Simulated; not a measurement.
**TaRu: restoring forces**

Aim: deform TaRu (atom 2 (Ru) moved by (0.035, 0.035, 0.000) Å) and compute stress, forces and field gradients with LAPW, PAW and all-electron datasets made for the crystal.

Program: an electronic-structure code. Level of theory: DFT PBE, scalar-relativistic. These are calculated values, not measurements.

**1. Starting point**

The structure is tetragonal, space group P4/mmm (No. 123). The conventional cell has a = 3.053 Å, b = 3.053 Å, c = 3.389 Å, α = 90.00°, β = 90.00°, γ = 90.00°. Around Ta (site symmetry 4/mmm) lie 8 Ru at 2.74 Å and 4 Ta at 3.05 Å. Ru (site symmetry 4/mmm) has 8 Ta at 2.74 Å and 4 Ru at 3.05 Å as nearest neighbours.

As a file:

```cif
data_structure
_symmetry_space_group_name_H-M 'P4/mmm'
_symmetry_Int_Tables_number 123
_cell_length_a 3.0530
_cell_length_b 3.0530
_cell_length_c 3.3890
_cell_angle_alpha 90.000
_cell_angle_beta 90.000
_cell_angle_gamma 90.000
_cell_volume 31.59
loop_
_atom_site_label
_atom_site_type_symbol
_atom_site_symmetry_multiplicity
_atom_site_Wyckoff_symbol
_atom_site_fract_x
_atom_site_fract_y
_atom_site_fract_z
_atom_site_occupancy
Ta1 Ta 1 d 0.50000 0.50000 0.50000 1
Ru1 Ru 1 a 0.00000 0.00000 0.00000 1
```

The file gives the conventional cell by its symmetry; the runs use the cell typed in the input.

Atoms are numbered in the order of the input: Ta1, Ru2.

**2. The deformed structure**

Space group P4/mmm before, Amm2 after.

**3. All-electron LAPW**

Input file input.yaml:

```yaml
crystal:
  lattice:
    - [3.053, 0.0, 0.0]
    - [0.0, 3.053, 0.0]
    - [0.0, 0.0, 3.389]
  atoms:
    - { symbol: Ta, position: [0.5, 0.5, 0.5] }
    - { symbol: Ru, position: [0.0115804127, 0.0115804127, 0.0] }
kpoints:
  mp_grid: { grid: [13, 13, 12] }
scf:
  occupations: { method: fermi_dirac, width: 0.08 }
hamiltonian:
  xc: pbe
  pseudopotentials: { kind: all_electron, lapw: { basis_error: 0.00025 } }
output:
  forces: true
  stress: true
  eigenvalues: true
```

Output (excerpt; [...] marks lines left out):

```text
LAPW: plane waves up to 9.275 Å⁻¹, error target 2.5e-4 eV per atom; small_component_spin mean_spin; Ru in spheres of 1.315 Å, 32 of its electrons in bands, Dirac shells []; Ta in spheres of 1.391 Å, 43 of its electrons in bands, Dirac shells []
[...]
Pseudopotentials: kind: all_electron
Pseudopotential: Ta, LAPW, valence charge 43, Koelling and Harmon's equation, gaussian nucleus
Pseudopotential: Ru, LAPW, valence charge 32, Koelling and Harmon's equation, gaussian nucleus
Functional definition: PBE
[...]
Crystal: 2 atoms, lattice volume = 31.588 Å³
Basis set: ecut = 327.76761255702775 eV, 439 PW (Γ), exchange–correlation at level 2
Bands: 45, of which v1, the nominal top of the filled ones, is band 38 counted from 1 (37 counted from 0)
Symmetry: 4 space group operations
Space group: Amm2 (ITA 38), of the structure as read, at distance tolerance 3.2e-5 Å
k-points: 343 of 2028 (time reversal used)
[...]
SCF iter   1: F=—  HF=-547865.831062 eV  |F-HF|=—  |Δ(HF+E_count)|=         —  Δρ=5.86e-2  dr2=1.12e0  ethr=1.50e-3  ⟨swp⟩=2.0  Hψ=92255  notcnv=0
[...]
the basis was enlarged: its passes take 870.7 KiB over the memory plan, 1 of 1 planned eigensolver slots
[...]
SCF iter  12: F=-547864.909379 eV  HF=-547864.909379 eV  |F-HF|=4.97e-8  |Δ(HF+E_count)|=   5.74e-8  Δρ=9.66e-6  dr2=4.95e-8  ethr=5.83e-10  ⟨swp⟩=2.0  Hψ=45753  notcnv=0
[...]
SCF converged after 12 iterations
Free energy (F): -547864.909379 eV
[...]
E sigma→0 (E₀):  -547864.887939 eV
Entropy (-TS):   -0.042881 eV (-21.440 meV/atom)
Fermi energy:    25.931970 eV
[...]
--- Forces (eV/Å), atoms counted from 1 ---
  atom   1  Ta     0.19532442     0.19532442     0.00000000
  atom   2  Ru    -0.19532747    -0.19532747     0.00000000
[...]
--- Stress (GPa, compression-positive) ---
        3.157173       0.043657       0.000000
        0.043657       3.157173       0.000000
        0.000000       0.000000       4.284857
  P = ⅓ Tr σ = 3.5331 GPa (35.331 kbar)
--- Band table (eV; the first three rows and the last of 343) ---
[...]
```

It took 4.9 min on 1 thread, shared host.

In short: pressure 3.53 GPa; no gap; largest force 0.276 eV/Å.

**4. Frozen-core PAW**

Edit input.yaml of step 3 so:

```diff
@@ -14,3 +14,3 @@
   xc: pbe
-  pseudopotentials: { kind: all_electron, lapw: { basis_error: 0.00025 } }
+  pseudopotentials: { kind: paw }
 output:
@@ -19 +19,2 @@
   eigenvalues: true
+  efg: { contact_densities: true }
```

Output (excerpt; [...] marks lines left out):

```text
Ru, Ta: output.efg is read without spin–orbit coupling, which moves field gradients at and beside such atoms by some per cent and up to a factor of two; PAW files take it under magnetization.noncollinear and magnetization.spin_orbit
[...]
Pseudopotentials: kind: paw
Pseudopotential: Ta, paw, valence charge 13, recommended cutoff 420 eV (normal)
Pseudopotential: Ru, paw, valence charge 16, recommended cutoff 420 eV (normal)
[... 1 set-up line as earlier in the session ...]
[...]
Crystal: 2 atoms, lattice volume = 31.588 Å³
Basis set: ecut = 420 eV, 643 PW (Γ), exchange–correlation on 48×48×48 points (8 copies of the dense FFT grid, shifted against one another)
Bands: 19, of which v1, the nominal top of the filled ones, is band 15 counted from 1 (14 counted from 0)
[... 2 set-up lines as earlier in the session ...]
[...]
  atom   1  Ta     0.19469896     0.19469896     0.00000000
  atom   2  Ru    -0.19483551    -0.19483551     0.00000000
[...]
--- Stress (GPa, compression-positive) ---
        3.083516       0.043240       0.000000
        0.043240       3.083516       0.000000
        0.000000       0.000000       4.172303
  P = ⅓ Tr σ = 3.4464 GPa (34.464 kbar)
--- PAW observables at the nuclei: V_zz in 10²¹ V/m², potentials from the cell's mean, atoms counted from 1 ---
  atom   1  Ta V_zz =    +1.422612   η = 0.0278   by run symmetry: allowed
            electrostatic potential = -14501.440800 V   contact ρ = 8154577.746758 e/Å³
  atom   2  Ru V_zz =    +1.856836   η = 0.0491   by run symmetry: allowed
            electrostatic potential = -6805.695565 V   contact ρ = 719496.691776 e/Å³
--- Band table (eV; the first three rows and the last of 343) ---
  k-point 0: bands = ["-51.4839", "-46.9307", "-21.4851", "-21.4449", "-21.4432", "-13.3610", "-13.2242", "-13.2238", "12.7962", "15.6021", "15.8262", "19.0831", "19.0967", "19.9431", "21.8903", "23.2450", "25.7777", "25.8736", "25.9020"]
[...]
```

It took 12 s on 1 thread, shared host.

In short: pressure 3.45 GPa; no gap; largest force 0.276 eV/Å; Vzz Ta1 1.42 (η = 0.03), Ru2 1.86 (η = 0.05) (10²¹ V/m²).

**5. Datasets made for this crystal**

Edit input.yaml of step 4 so:

```diff
@@ -14,3 +14,3 @@
   xc: pbe
-  pseudopotentials: { kind: paw }
+  pseudopotentials: { kind: all_electron, datasets: crystal }
 output:
```

Output (excerpt; [...] marks lines left out):

```text
[...]
band count auto-derived: 21 (N_el = 29.0; filled up to band 15; 19 by the electrons, moments and atoms)
Ru, Ta: output.efg is read without spin–orbit coupling, which moves field gradients at and beside such atoms by some per cent and up to a factor of two; PAW files take it under magnetization.noncollinear and magnetization.spin_orbit
[...]
[... 1 set-up line as earlier in the session ...]
Pseudopotential: Ta, paw, valence charge 27, recommended cutoff 260 eV (normal), Koelling and Harmon's equation, gaussian nucleus
Pseudopotential: Ru, paw, valence charge 16, recommended cutoff 260 eV (normal), Koelling and Harmon's equation, gaussian nucleus
[... 1 set-up line as earlier in the session ...]
[...]
Crystal: 2 atoms, lattice volume = 31.588 Å³
Basis set: ecut = 260 eV, 281 PW (Γ), exchange–correlation on 36×36×36 points (8 copies of the dense FFT grid, shifted against one another)
[...]
--- Stress (GPa, compression-positive) ---
        3.157370       0.043676       0.000000
        0.043676       3.157370       0.000000
        0.000000       0.000000       4.285313
  P = ⅓ Tr σ = 3.5334 GPa (35.334 kbar)
  It holds what live shells' own plane waves past their cutoff add
--- PAW observables at the nuclei: V_zz in 10²¹ V/m², potentials from the cell's mean, atoms counted from 1 ---
  atom   1  Ta V_zz =    +1.332322   η = 0.0227   by run symmetry: allowed
            electrostatic potential = -14501.361455 V   contact ρ = 8150717.792638 e/Å³
  atom   2  Ru V_zz =    +1.971321   η = 0.0469   by run symmetry: allowed
            electrostatic potential = -6805.847784 V   contact ρ = 719531.901192 e/Å³
--- Band table (eV; the first three rows and the last of 343) ---
  k-point 0: bands = ["-47.0044", "-42.4571", "-17.0048", "-16.9645", "-16.9628", "-8.8880", "-8.7522", "-8.7518", "17.2728", "20.0819", "20.3060", "23.5618", "23.5754", "24.4216", "26.3696", "27.7242", "30.2564", "30.3522", "30.3807"]
[...]
```

It took 2 min on 1 thread, shared host.

This run gives: pressure 3.53 GPa; no gap; largest force 0.276 eV/Å; Vzz Ta1 1.33 (η = 0.02), Ru2 1.97 (η = 0.05) (10²¹ V/m²).

**6. Side by side**

Stress (GPa, compression positive):

| method | xx | yy | zz | yz | xz | xy |
| --- | --- | --- | --- | --- | --- | --- |
| LAPW | 3.16 | 3.16 | 4.28 | 0.00 | 0.00 | 0.04 |
| PAW | 3.08 | 3.08 | 4.17 | 0.00 | 0.00 | 0.04 |
| crystal datasets | 3.16 | 3.16 | 4.29 | 0.00 | 0.00 | 0.04 |

Forces (eV/Å):

| atom | LAPW x | LAPW y | LAPW z | PAW x | PAW y | PAW z | crystal datasets x | crystal datasets y | crystal datasets z |
| --- | --- | --- | --- | --- | --- | --- | --- | --- | --- |
| Ta1 | 0.195 | 0.195 | 0.000 | 0.195 | 0.195 | 0.000 | 0.195 | 0.195 | 0.000 |
| Ru2 | -0.195 | -0.195 | 0.000 | -0.195 | -0.195 | 0.000 | -0.195 | -0.195 | 0.000 |

| method | pressure (GPa) | largest force (eV/Å) | Vzz Ta1 (10²¹ V/m²) | Vzz Ru2 (10²¹ V/m²) | SCF cycles, all passes | time |
| --- | --- | --- | --- | --- | --- | --- |
| LAPW | 3.53 | 0.276 | – | – | 12 | 4.9 min |
| PAW | 3.45 | 0.276 | 1.42 | 1.86 | 6 | 12 s |
| crystal datasets | 3.53 | 0.276 | 1.33 | 1.97 | 10 | 2 min |

**7. Results**

| quantity | value |
| --- | --- |
| pressure | LAPW 3.53, PAW 3.45, crystal datasets 3.53 GPa |
| largest shear or deviatoric stress (LAPW) | 0.75 GPa |
| force on Ru2 along the move | -0.276 eV/Å |

In words: No run of the undeformed cell stands beside it, so the pressure holds what the given cell had before the change. PAW: stress within 0.11 GPa of LAPW, forces within 1 meV/Å. Crystal datasets: stress within 0.01 GPa of LAPW, forces within 1 meV/Å. Spin-orbit coupling is left out, though the cell holds Ta; in elements this heavy it can shift bands and gaps by tenths of an eV.
